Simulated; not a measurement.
# Sn3Ru: a trial structure relaxed, part 2 of 2

The task: take a trial cell of Sn3Ru to zero force and stress.

DFT PBE, scalar-relativistic, plane waves, PAW. Earlier steps stand in the parts before.

### Step 4. Spin check on a coarse mesh

The input, input.yaml:

```yaml
crystal:
  lattice:
    - [4.4274158267, 0.0, 0.0]
    - [0.0, 4.4274158267, 0.0]
    - [0.0, 0.0, 4.4274158267]
  atoms:
    - { symbol: Sn, position: [0.5, 0.5, 0.0] }
    - { symbol: Sn, position: [0.5, 0.0, 0.5] }
    - { symbol: Sn, position: [0.0, 0.5, 0.5] }
    - { symbol: Ru, position: [0.0, 0.0, 0.0], spin: 1.0 }
basis:
  ecutwfc: 420
kpoints:
  mp_grid: { grid: [4, 4, 4] }
hamiltonian:
  xc: pbe
scf:
  occupations: { method: gaussian, width: 0.1 }
  lower_state_search: "off"
output:
  forces: true
  stress: true
  eigenvalues: true
  populations: true
magnetization:
  spin_polarized: true
```

Launch:

```console
dft run input.yaml --threads 1 --pin off --max-ram 2560MiB --backend cpu --events-out ev --progress --plain --runs-dir out
```

The program printed (excerpt; [...] marks lines left out):

```text
[...]
SCF converged after 19 iterations
Magnetization: 0.0000 μB (29.0000 up, 29.0000 down)
Absolute magnetization: 0.0000 μB (∫|ρ↑−ρ↓|, with the PAW one-centre terms)
Spin contamination: 0.0000 ħ² per cell (⟨S²⟩ above its minimum at these occupations)
[...]
       -0.007213       0.000000       0.000000
        0.000000      -0.007213      -0.000000
        0.000000       0.000000      -0.007213
  P = ⅓ Tr σ = -0.0072 GPa (-0.072 kbar)
--- Band table (eV; the first three rows and the last of 20) ---
[...]
--- Löwdin populations: 4 sites ---
  site symbol       q [e]    m [muB]
     0     Sn     13.8899    -0.0000
     1     Sn     13.8899    -0.0000
     2     Sn     13.8899    -0.0000
     3     Ru     16.1210     0.0000
  spilling = 0.003606 (of n_electrons = 58.000000)
```

It took 8 s on 1 thread of Arm Neoverse V2, shared host; peak memory 0.36 GiB.

Site by site:

```csv
atom,Löwdin electrons
Sn1,13.89
Sn2,13.89
Sn3,13.89
Ru4,16.12
```

The Löwdin counts miss 0.21 of the 58 electrons, which the atomic orbitals do not span, so they are no charges.

The same cell is solved with trial moments on Ru. The largest site moment that stays is 0.00 μB and the cell's total 0.00 μB. The workflow keeps spin only above 0.25 μB on a site, so the next run goes without spin.

### Step 5. Relaxation on the finer mesh

The end of the coarse run is made exact in the group found at a tolerance of 0.06 Å and reduced to its primitive cell.

The input, input.yaml:

```yaml
crystal:
  lattice:
    - [4.4274158267, 0.0, 0.0]
    - [0.0, 4.4274158267, 0.0]
    - [0.0, 0.0, 4.4274158267]
  atoms:
    - { symbol: Sn, position: [0.5, 0.5, 0.0] }
    - { symbol: Sn, position: [0.5, 0.0, 0.5] }
    - { symbol: Sn, position: [0.0, 0.5, 0.5] }
    - { symbol: Ru, position: [0.0, 0.0, 0.0] }
basis:
  ecutwfc: 420
kpoints:
  mp_grid: { grid: [10, 10, 10] }
hamiltonian:
  xc: pbe
scf:
  occupations: { method: gaussian, width: 0.1 }
output:
  forces: true
  stress: true
  eigenvalues: true
  write_density: true
  write_potential: true
  elf: true
  volumetric_format: npy
relax:
  adjacent_minimum: "off"
  f_tol: 0.01
  max_steps: 80
  cell: { stress_tol: 0.05 }
```

Launch:

```console
dft run input.yaml --threads 1 --pin off --max-ram 2560MiB --backend cpu --events-out ev --progress --plain --runs-dir out
```

The program printed:

```text
Warning: RAYON_NUM_THREADS=1 ignored (pool sized by the plan → 1); use --threads N
Engine: dft, aarch64-unknown-linux-gnu
Pseudopotentials: kind: paw
Pseudopotential: Sn, paw, valence charge 14, recommended cutoff 420 eV (normal), Sn.paw
Pseudopotential: Ru, paw, valence charge 16, recommended cutoff 420 eV (normal), Ru.paw
Functional definition: PBE
  parameter kappa = 0.804
  parameter beta = 0.06672455060314922
  exchange = pbe_x(kappa = kappa, mu = beta*pi^2/3)
  correlation = pbe_c(beta = beta)
Crystal: 4 atoms, lattice volume = 86.786 Å³
Basis set: ecut = 420 eV, 1743 PW (Γ), exchange–correlation on 60×60×60 points (8 copies of the dense FFT grid, shifted against one another)
Bands: 35, of which v1, the nominal top of the filled ones, is band 29 counted from 1 (28 counted from 0)
Symmetry: 48 space group operations
Space group: Pm-3m (ITA 221), of the structure as read, at distance tolerance 4.4e-5 Å
k-points: 56 of 1000
Non-local potential: Sn, projectors of the file, l = 0: 2, l = 1: 2, l = 2: 2, l = 3: 2
Non-local potential: Ru, projectors of the file, l = 0: 3, l = 1: 2, l = 2: 2, l = 3: 1
PAW form: soft (Blöchl's): semilocal exchange-correlation on the pseudo side does not see the compensation charge
PAW one-centre angular grid: Sn, 590 points (default); XC on 64 Gauss nodes
PAW one-centre angular grid: Ru, 590 points (default); XC on 64 Gauss nodes
Initial density: superposition of atomic densities (neutral atoms: chi_scale 0, normalization atom), corrected by the library's trained network
Initial wavefunctions: pseudopotential atomic-orbital guess
Functional: x = pbe(κ = 0.804, μ = 0.2195149727645171), c = pbe(β = 0.06672455060314922)
SCF iter   1: F=—  HF=-23949.547121 eV  |F-HF|=—  |Δ(HF+E_count)|=         —  Δρ=3.06e-3  dr2=1.99e-2  ethr=1.77e-3  ⟨swp⟩=7.0  Hψ=8204  notcnv=0
preconditioner: auto → Kerker (q_TF=auto, 2.551 Å⁻¹)  [metal: Δε(μ)=0.054 eV  Ē_g=17.050 eV  σ=0.100 eV  W_gap=0.29  n_scr=26 (ndim 8)  ℏωp=28.2 eV  f_vac=0.000  D(μ)=2.83/eV (n_scr^D=18)]
SCF iter   2: F=—  HF=-23949.545961 eV  |F-HF|=—  |Δ(HF+E_count)|=   1.16e-3  Δρ=1.70e-3  dr2=6.63e-3  ethr=3.42e-5  ⟨swp⟩=1.3  Hψ=2437  notcnv=0
SCF iter   3: F=—  HF=-23949.544776 eV  |F-HF|=—  |Δ(HF+E_count)|=   1.19e-3  Δρ=3.85e-4  dr2=4.39e-4  ethr=1.14e-5  ⟨swp⟩=2.0  Hψ=2271  notcnv=0
SCF iter   4: F=—  HF=-23949.544660 eV  |F-HF|=—  |Δ(HF+E_count)|=   1.15e-4  Δρ=1.07e-4  dr2=9.77e-6  ethr=7.56e-7  ⟨swp⟩=2.1  Hψ=3130  notcnv=0
SCF iter   5: F=—  HF=-23949.544704 eV  |F-HF|=—  |Δ(HF+E_count)|=   4.39e-5  Δρ=3.28e-5  dr2=9.56e-7  ethr=1.69e-8  ⟨swp⟩=2.5  Hψ=3451  notcnv=0
SCF iter   6: F=-23949.544704 eV  HF=-23949.544704 eV  |F-HF|=2.94e-9  |Δ(HF+E_count)|=   2.58e-8  Δρ=9.08e-6  dr2=5.77e-8  ethr=1.72e-10  ⟨swp⟩=12.7  Hψ=14348  notcnv=0
SCF 1 converged in 6 iterations: F = -23949.544704 eV  dr2 = 5.77e-8
relax step   1: F+E_penalty+E_count = -23949.54470425 eV  Δ(F+E_penalty+E_count) = +0.000e0 eV  max|allowed force component| = 2.285e-28 eV/Å  Δτ_max = 0.0000 Å  P = +0.790 GPa  Ω = 86.786 Å³  (6 SCF iters, dr2 threshold 1.00e-7 eV, accepted)
Crystal: 4 atoms, lattice volume = 88.430 Å³
Initial density: handed on by an earlier stage of this run
Initial wavefunctions: those handed on with the density
iter 1 solved again at ethr=2.07e-6 eV; its pass at ethr=3.10e-3 eV (dr2=1.20e-3 eV) is discarded
SCF iter   1: F=—  HF=-23949.544404 eV  |F-HF|=—  |Δ(HF+E_count)|=         —  Δρ=1.07e-3  dr2=1.45e-3  ethr=2.07e-6  ⟨swp⟩=2.1  Hψ=11238  notcnv=0
preconditioner: auto → Kerker (q_TF=auto, 2.543 Å⁻¹)  [metal: Δε(μ)=0.037 eV  Ē_g=16.974 eV  σ=0.100 eV  W_gap=0.21  n_scr=26 (ndim 8)  ℏωp=27.9 eV  f_vac=0.000  D(μ)=3.06/eV (n_scr^D=26)]
SCF iter   2: F=—  HF=-23949.544271 eV  |F-HF|=—  |Δ(HF+E_count)|=   1.33e-4  Δρ=5.16e-4  dr2=3.03e-4  ethr=2.07e-6  ⟨swp⟩=1.0  Hψ=1961  notcnv=0
SCF iter   3: F=—  HF=-23949.544271 eV  |F-HF|=—  |Δ(HF+E_count)|=   5.88e-7  Δρ=8.71e-5  dr2=5.32e-6  ethr=5.23e-7  ⟨swp⟩=2.0  Hψ=2188  notcnv=0
iter 4 did not close the SCF: its close was put off for the readings that it lacked (scf_convergence_deferred on its scf_iter line)
SCF iter   4: F=-23949.544271 eV  HF=-23949.544271 eV  |F-HF|=7.97e-8  |Δ(HF+E_count)|=   2.20e-7  Δρ=1.50e-5  dr2=1.93e-7  ethr=9.18e-9  ⟨swp⟩=2.4  Hψ=2868  notcnv=0
iter 5 did not close the SCF: its close was put off for the readings that it lacked (scf_convergence_deferred on its scf_iter line)
SCF iter   5: F=-23949.544271 eV  HF=-23949.544271 eV  |F-HF|=3.07e-8  |Δ(HF+E_count)|=   8.55e-9  Δρ=4.48e-6  dr2=3.39e-8  ethr=3.32e-10  ⟨swp⟩=2.0  Hψ=3588  notcnv=0
SCF iter   6: F=-23949.544271 eV  HF=-23949.544271 eV  |F-HF|=2.36e-9  |Δ(HF+E_count)|=   4.29e-9  Δρ=1.29e-6  dr2=3.08e-9  ethr=5.84e-11  ⟨swp⟩=5.8  Hψ=11106  notcnv=0
SCF 2 converged in 6 iterations: F = -23949.544271 eV  dr2 = 3.08e-9
relax step   2: F+E_penalty+E_count = -23949.54427103 eV  Δ(F+E_penalty+E_count) = +4.332e-4 eV  max|allowed force component| = 3.879e-29 eV/Å  Δτ_max = 0.0000 Å  P = -0.739 GPa  Ω = 88.430 Å³  energy of the carried Pulay correction = -5.402e-4 eV  (6 SCF iters, dr2 threshold 4.00e-7 eV, accepted)
Crystal: 4 atoms, lattice volume = 87.628 Å³
iter 1 solved again at ethr=6.07e-7 eV; its pass at ethr=3.10e-3 eV (dr2=3.52e-4 eV) is discarded
SCF iter   1: F=—  HF=-23949.546445 eV  |F-HF|=—  |Δ(HF+E_count)|=         —  Δρ=5.20e-4  dr2=3.40e-4  ethr=6.07e-7  ⟨swp⟩=3.0  Hψ=9873  notcnv=0
preconditioner: auto → Kerker (q_TF=auto, 2.547 Å⁻¹)  [metal: Δε(μ)=0.039 eV  Ē_g=17.006 eV  σ=0.100 eV  W_gap=0.21  n_scr=26 (ndim 8)  ℏωp=28.0 eV  f_vac=0.000  D(μ)=2.95/eV (n_scr^D=26)]
SCF iter   2: F=—  HF=-23949.546448 eV  |F-HF|=—  |Δ(HF+E_count)|=   3.18e-6  Δρ=2.45e-4  dr2=6.71e-5  ethr=5.87e-7  ⟨swp⟩=1.0  Hψ=1961  notcnv=0
SCF iter   3: F=—  HF=-23949.546441 eV  |F-HF|=—  |Δ(HF+E_count)|=   6.97e-6  Δρ=4.41e-5  dr2=1.49e-6  ethr=1.16e-7  ⟨swp⟩=2.0  Hψ=2146  notcnv=0
iter 4 did not close the SCF: its close was put off for the readings that it lacked (scf_convergence_deferred on its scf_iter line)
SCF iter   4: F=-23949.546441 eV  HF=-23949.546441 eV  |F-HF|=3.56e-8  |Δ(HF+E_count)|=   1.04e-7  Δρ=6.50e-6  dr2=5.47e-8  ethr=2.57e-9  ⟨swp⟩=2.0  Hψ=2519  notcnv=0
iter 5 did not close the SCF: its close was put off for the readings that it lacked (scf_convergence_deferred on its scf_iter line)
SCF iter   5: F=-23949.546441 eV  HF=-23949.546441 eV  |F-HF|=7.44e-9  |Δ(HF+E_count)|=   7.31e-9  Δρ=2.40e-6  dr2=7.94e-9  ethr=9.44e-11  ⟨swp⟩=2.0  Hψ=3064  notcnv=0
SCF iter   6: F=-23949.546441 eV  HF=-23949.546441 eV  |F-HF|=1.42e-10  |Δ(HF+E_count)|=   2.53e-9  Δρ=4.85e-7  dr2=3.89e-10  ethr=1.37e-11  ⟨swp⟩=5.7  Hψ=11041  notcnv=0
SCF 3 converged in 6 iterations: F = -23949.546441 eV  dr2 = 3.89e-10
relax step   3: F+E_penalty+E_count = -23949.54644086 eV  Δ(F+E_penalty+E_count) = -2.170e-3 eV  max|allowed force component| = 5.746e-29 eV/Å  Δτ_max = 0.0000 Å  P = -0.015 GPa  Ω = 87.628 Å³  energy of the carried Pulay correction = -2.778e-4 eV  (6 SCF iters, dr2 threshold 4.00e-7 eV, accepted)
Initial wavefunctions: pseudopotential atomic-orbital guess (no wavefunctions were taken with the density)
iter 1 solved again at ethr=8.91e-8 eV; its pass at ethr=3.10e-3 eV (dr2=5.17e-5 eV) is discarded
SCF iter   1: F=—  HF=-23949.546690 eV  |F-HF|=—  |Δ(HF+E_count)|=         —  Δρ=1.53e-5  dr2=3.40e-8  ethr=8.91e-8  ⟨swp⟩=3.2  Hψ=13572  notcnv=0
preconditioner: auto → Kerker (q_TF=auto, 2.547 Å⁻¹)  [metal: Δε(μ)=0.042 eV  Ē_g=17.008 eV  σ=0.100 eV  W_gap=0.23  n_scr=26 (ndim 8)  ℏωp=28.0 eV  f_vac=0.000  D(μ)=2.95/eV (n_scr^D=26)]
SCF iter   2: F=—  HF=-23949.546722 eV  |F-HF|=—  |Δ(HF+E_count)|=   3.22e-5  Δρ=7.82e-6  dr2=8.00e-9  ethr=5.87e-11  ⟨swp⟩=2.7  Hψ=3896  notcnv=0
SCF iter   3: F=—  HF=-23949.546722 eV  |F-HF|=—  |Δ(HF+E_count)|=   2.54e-8  Δρ=1.58e-6  dr2=6.92e-10  ethr=1.38e-11  ⟨swp⟩=2.0  Hψ=3582  notcnv=0
iter 4 did not close the SCF: its close was put off for the readings that it lacked (scf_convergence_deferred on its scf_iter line)
SCF iter   4: F=-23949.546722 eV  HF=-23949.546722 eV  |F-HF|=2.55e-11  |Δ(HF+E_count)|=  7.49e-10  Δρ=1.72e-7  dr2=2.13e-11  ethr=1.19e-12  ⟨swp⟩=2.0  Hψ=3295  notcnv=0
iter 5 did not close the SCF: its close was put off for the readings that it lacked (scf_convergence_deferred on its scf_iter line)
SCF iter   5: F=-23949.546722 eV  HF=-23949.546722 eV  |F-HF|=7.28e-12  |Δ(HF+E_count)|=  1.46e-11  Δρ=5.02e-8  dr2=2.53e-12  ethr=1.00e-12  ⟨swp⟩=1.0  Hψ=1960  notcnv=0
iter 6 did not close the SCF: its close was put off for the readings that it lacked (scf_convergence_deferred on its scf_iter line)
SCF iter   6: F=-23949.546722 eV  HF=-23949.546722 eV  |F-HF|=3.64e-12  |Δ(HF+E_count)|=  3.64e-12  Δρ=1.41e-8  dr2=2.68e-13  ethr=1.00e-12  ⟨swp⟩=1.0  Hψ=1960  notcnv=0
iter 7 did not close the SCF: its close was put off for the readings that it lacked (scf_convergence_deferred on its scf_iter line)
SCF iter   7: F=-23949.546722 eV  HF=-23949.546722 eV  |F-HF|=1.09e-11  |Δ(HF+E_count)|=  7.28e-12  Δρ=3.46e-9  dr2=1.95e-14  ethr=1.00e-12  ⟨swp⟩=1.0  Hψ=1960  notcnv=0
SCF iter   8: F=-23949.546722 eV  HF=-23949.546722 eV  |F-HF|=7.28e-12  |Δ(HF+E_count)|=  3.64e-12  Δρ=8.79e-10  dr2=5.43e-16  ethr=1.00e-12  ⟨swp⟩=3.0  Hψ=6289  notcnv=0
SCF 4 converged in 8 iterations: F = -23949.546722 eV  dr2 = 5.43e-16
relax step   4: F+E_penalty+E_count = -23949.54672220 eV  Δ(F+E_penalty+E_count) = -2.813e-4 eV  max|allowed force component| = 6.363e-29 eV/Å  Δτ_max = 0.0000 Å  P = -0.016 GPa  Ω = 87.628 Å³  stress off target by 1.64e-2 GPa  SCF on the basis re-selected at this cell (its energy is not comparable with the rows above)  (8 SCF iters)
basis re-selected at this cell: Δ(F+E_penalty+E_count) = -2.813e-4 eV, ΔP = -0.001 GPa vs the last step (what re-selecting the basis moved, of the pressure what is left beyond the Pulay correction that the steps carried, after the strain that the cell walked since its last selection, with what the two solves' SCF thresholds leave and, on support functions, any second-order correction that the steps lacked; it is no measure of the basis error at this ecutwfc). This SCF's stress stands 1.64e-2 GPa from its target on what of the cell is left free (relax.cell.stress_tol is 5.00e-2 GPa) and its largest allowed force component is 6.36e-29 eV/Å (relax.f_tol is 1.00e-2 eV/Å): within both
SCF converged after 8 iterations
Free energy (F): -23949.546722 eV
Harris-Foulkes:  -23949.546722 eV  (|F-HF|=7.28e-12)
Internal energy: -23949.531983 eV  (E = F + TS)
E sigma→0 (E₀):  -23949.539352 eV
Entropy (-TS):   -0.014740 eV (-3.685 meV/atom)
Fermi energy:    13.942760 eV
--- Per-component energies (eV) ---
  E_band       = -303.715373
  E_kinetic    = 1077.616569
  E_local      = -3799.202289  (includes V_loc(G=0)·N_el)
  E_nonlocal   = 250.885354
  E_hartree    = 1992.230407
  E_xc         = -1337.970424
  E_vxc        = -526.926296  (∫ρ·V_xc dr)
  E_paw        = -15871.889678  (= ΣΔE_a)
  E_vpaw       = -1290.549333  (= ΣTr[D̂ρ^β])
  E_aug_tail   = -0.000192  (compensation charges beyond the density's cutoff)
  E_ewald      = -6261.201730
  E_smearing   = -0.014740  (= −TS)
  E_closure    = -0.000000  (closes the sum)
  Σ components = -23949.546722   (vs F -23949.546722, Δ=0.00e0)
--- Forces (eV/Å), atoms counted from 1 ---
  atom   1  Sn     0.00000000     0.00000000     0.00000000
  atom   2  Sn    -0.00000000     0.00000000     0.00000000
  atom   3  Sn     0.00000000    -0.00000000    -0.00000000
  atom   4  Ru    -0.00000000    -0.00000000    -0.00000000
  max |Σ_I F_I| component: 8.20e-29 eV/Å
--- Stress (GPa, compression-positive) ---
       -0.016352       0.000000      -0.000000
        0.000000      -0.016352      -0.000000
       -0.000000      -0.000000      -0.016352
  P = ⅓ Tr σ = -0.0164 GPa (-0.164 kbar)
--- Band table (eV; the first three rows and the last of 56) ---
  k-point 0: bands = ["-57.7122", "-27.7542", "-27.7542", "-27.7542", "-7.8420", "-7.8420", "-7.8420", "-7.8322", "-7.6457", "-7.6457", "-7.5390", "-7.5390", "-7.5284", "-7.5284", "-7.5284", "-7.4093", "-7.4093", "-7.4093", "-7.3933", "2.3050", "9.1605", "9.1605", "10.5979", "10.5979", "10.5979", "12.9278", "12.9278", "12.9278", "14.0392", "14.0392", "14.7584", "16.9112", "16.9112", "16.9112", "19.0534"]
  k-point 1: bands = ["-57.7122", "-27.7544", "-27.7542", "-27.7542", "-7.8408", "-7.8323", "-7.8323", "-7.8254", "-7.6447", "-7.6399", "-7.5445", "-7.5389", "-7.5296", "-7.5285", "-7.5285", "-7.4203", "-7.4203", "-7.4093", "-7.3982", "2.3830", "8.5069", "9.2226", "10.6260", "10.6260", "11.0807", "12.9302", "12.9368", "12.9368", "13.7745", "14.1225", "15.0879", "16.8985", "16.8985", "17.0085", "18.5714"]
  k-point 2: bands = ["-57.7122", "-27.7548", "-27.7542", "-27.7542", "-7.8374", "-7.8062", "-7.8039", "-7.8039", "-7.6420", "-7.6236", "-7.5601", "-7.5385", "-7.5330", "-7.5292", "-7.5292", "-7.4517", "-7.4517", "-7.4125", "-7.4092", "2.6150", "7.4246", "9.4069", "10.6941", "10.6941", "11.7336", "12.9362", "12.9993", "12.9993", "13.1492", "14.2262", "16.1315", "16.6097", "16.6097", "17.1863", "17.5699"]
  k-point 55: bands = ["-57.7121", "-27.7555", "-27.7555", "-27.7555", "-7.7528", "-7.7528", "-7.7528", "-7.6930", "-7.6930", "-7.6930", "-7.6597", "-7.5669", "-7.5669", "-7.5669", "-7.4888", "-7.4888", "-7.4142", "-7.4142", "-7.4142", "6.8075", "6.8075", "6.8075", "8.2133", "9.9049", "9.9049", "9.9049", "13.3611", "13.3611", "13.8015", "14.0512", "14.0512", "14.0512", "21.3036", "21.3036", "21.7869"]
--- Relaxed structure (3 steps of the walk, 3 accepted, 1 SCFs on fresh bases) ---
  F+E_penalty+E_count = -23949.54672220 eV   max|allowed force component| = 6.363e-29 eV/Å   (the final SCF, on the basis selected at the relaxed cell)
  cell:  # Å, volume = 87.6280 Å³
    - [4.441683321787776, 6.419766481290786e-34, 1.6049416203226965e-35]
    - [2.5679065925163143e-34, 4.441683321787776, -3.209883240645393e-35]
    - [-4.81482486096809e-35, -3.209883240645393e-35, 4.441683321787776]
  atoms:
    - { symbol: Sn, position: [0.49999999999999994, 0.49999999999999994, -2.1750045848107501e-35] }
    - { symbol: Sn, position: [0.49999999999999994, -3.262506877216209e-35, 0.49999999999999994] }
    - { symbol: Sn, position: [-3.262506877215567e-34, 0.49999999999999994, 0.49999999999999994] }
    - { symbol: Ru, position: [1.3775029037094178e-34, -4.712509933759345e-35, 3.625007641349931e-35] }
```

It took 38 s on 1 thread of Arm Neoverse V2, shared host; peak memory 0.43 GiB.

The steps of the relaxation:

```
step  energy from step 1 (eV/cell)  largest force component (eV/Å)  pressure (GPa)  volume (Å³)
   1                        0.0000                          0.0000            0.79        86.79
   2                        0.0004                          0.0000           -0.74        88.43
   3                       -0.0017                          0.0000           -0.02        87.63
   4                       -0.0020                          0.0000           -0.02        87.63
```

Step 1 is the start. Step 4 repeats the geometry before it on a plane-wave basis chosen anew for that cell, so its energy need not be comparable with the rows above.

|  | before | after | change |
| --- | --- | --- | --- |
| a (Å) | 4.427 | 4.442 | +0.3 % |
| b (Å) | 4.427 | 4.442 | +0.3 % |
| c (Å) | 4.427 | 4.442 | +0.3 % |
| volume (Å³/atom) | 21.70 | 21.91 | +1.0 % |
| shortest distance (Å) | 3.131 | 3.141 | +0.3 % |
| space group (0.01 Å) | Pm-3m | Pm-3m | same |

Forces and stress were held to the start's 48 operations: a distortion of lower symmetry was not tested.

Density in a lattice plane of the grid's cell (edges 4.44 and 4.44 Å, at 1.000 of the third edge), which holds Sn and Ru.

Values in e/Å³, 12 rows by 12 columns:
```
 8.51  5.97  1.73  0.37  0.15  0.10  0.09  0.10  0.15  0.37  1.73  5.97
 2.82  1.73  0.57  0.24  0.16  0.14  0.14  0.14  0.16  0.24  0.57  1.73
 0.48  0.37  0.24  0.20  0.23  0.30  0.35  0.30  0.23  0.20  0.24  0.37
 0.15  0.15  0.16  0.23  0.47  1.17  1.76  1.17  0.47  0.23  0.16  0.15
 0.09  0.10  0.14  0.30  1.17  4.86  8.44  4.86  1.17  0.30  0.14  0.10
 0.07  0.09  0.14  0.35  1.76  8.44 15.16  8.44  1.76  0.35  0.14  0.09
 0.09  0.10  0.14  0.30  1.17  4.86  8.44  4.86  1.17  0.30  0.14  0.10
 0.15  0.15  0.16  0.23  0.47  1.17  1.76  1.17  0.47  0.23  0.16  0.15
 0.48  0.37  0.24  0.20  0.23  0.30  0.35  0.30  0.23  0.20  0.24  0.37
 2.82  1.73  0.57  0.24  0.16  0.14  0.14  0.14  0.16  0.24  0.57  1.73
 8.51  5.97  1.73  0.37  0.15  0.10  0.09  0.10  0.15  0.37  1.73  5.97
10.10  8.51  2.82  0.48  0.15  0.09  0.07  0.09  0.15  0.48  2.82  8.51
```
Columns run along the first of these edges and rows up along the second, over one cell in 12 and 12 even steps from the bottom left corner. Atoms in the plane (fractional): Sn at (0.50, 0.50), Ru at (0.00, 0.00).

ELF in the same plane.

Ten even steps from ' ' (0.00) to '@' (0.69):
```
++**@@@@%%++==--::::..........::::--==++%%@@@@**
@@@@@@%%**==------::::::::::::::------==**%%@@@@
@@@@##**==------------------------------==**##@@
##**++==------======================------==++**
====--------====++==============++====--------==
----------==++++==================++++==--------
::::::----==========----------==========----::::
..::::::--========--..      ..--========--::::::
......::--======--::          ::--======--::....
......::--======--..          ..--======--::....
......::--======--::          ::--======--::....
..::::::--========--..      ..--========--::::::
::::::----==========----------==========----::::
----------==++++==================++++==--------
====--------====++==============++====--------==
##**++==------======================------==++**
@@@@##**==------------------------------==**##@@
@@@@@@%%**==------::::::::::::::------==**%%@@@@
++**@@@@%%++==--::::..........::::--==++%%@@@@**
::==%%@@%%**==--::::..........::::--==**%%@@%%==
```
Columns run along the first of these edges and rows up along the second, over one cell in 24 and 20 even steps from the bottom left corner. Atoms in the plane (fractional): Sn at (0.50, 0.50), Ru at (0.00, 0.00).

Both are smooth fields of the valence electrons: close to the nuclei they are not physical.

### Step 6. Outcome

The summary covers parts 1 to 2. Changes of volume or cell count from the first structure of part 1.

| quantity | value |
| --- | --- |
| symmetry at the end (tolerance 0.05 Å) | space group Pm-3m (No. 221) |
| conventional cell | a = 4.442 Å, b = 4.442 Å, c = 4.442 Å, α = 90.00°, β = 90.00°, γ = 90.00° |
| volume | 21.91 Å³/atom |
| energy over the elements, grey Sn | +0.45 eV/atom |
| gap on the mesh | none (metal) |

The space group Pm-3m (No. 221) is kept, and the volume per atom shrinks by 21.3 % from the first guess. The formation energy is positive, so the separate elements lie lower. No finished test with a distortion of lower symmetry is shown, so the end may be a saddle point. Other magnetic orders were not searched.
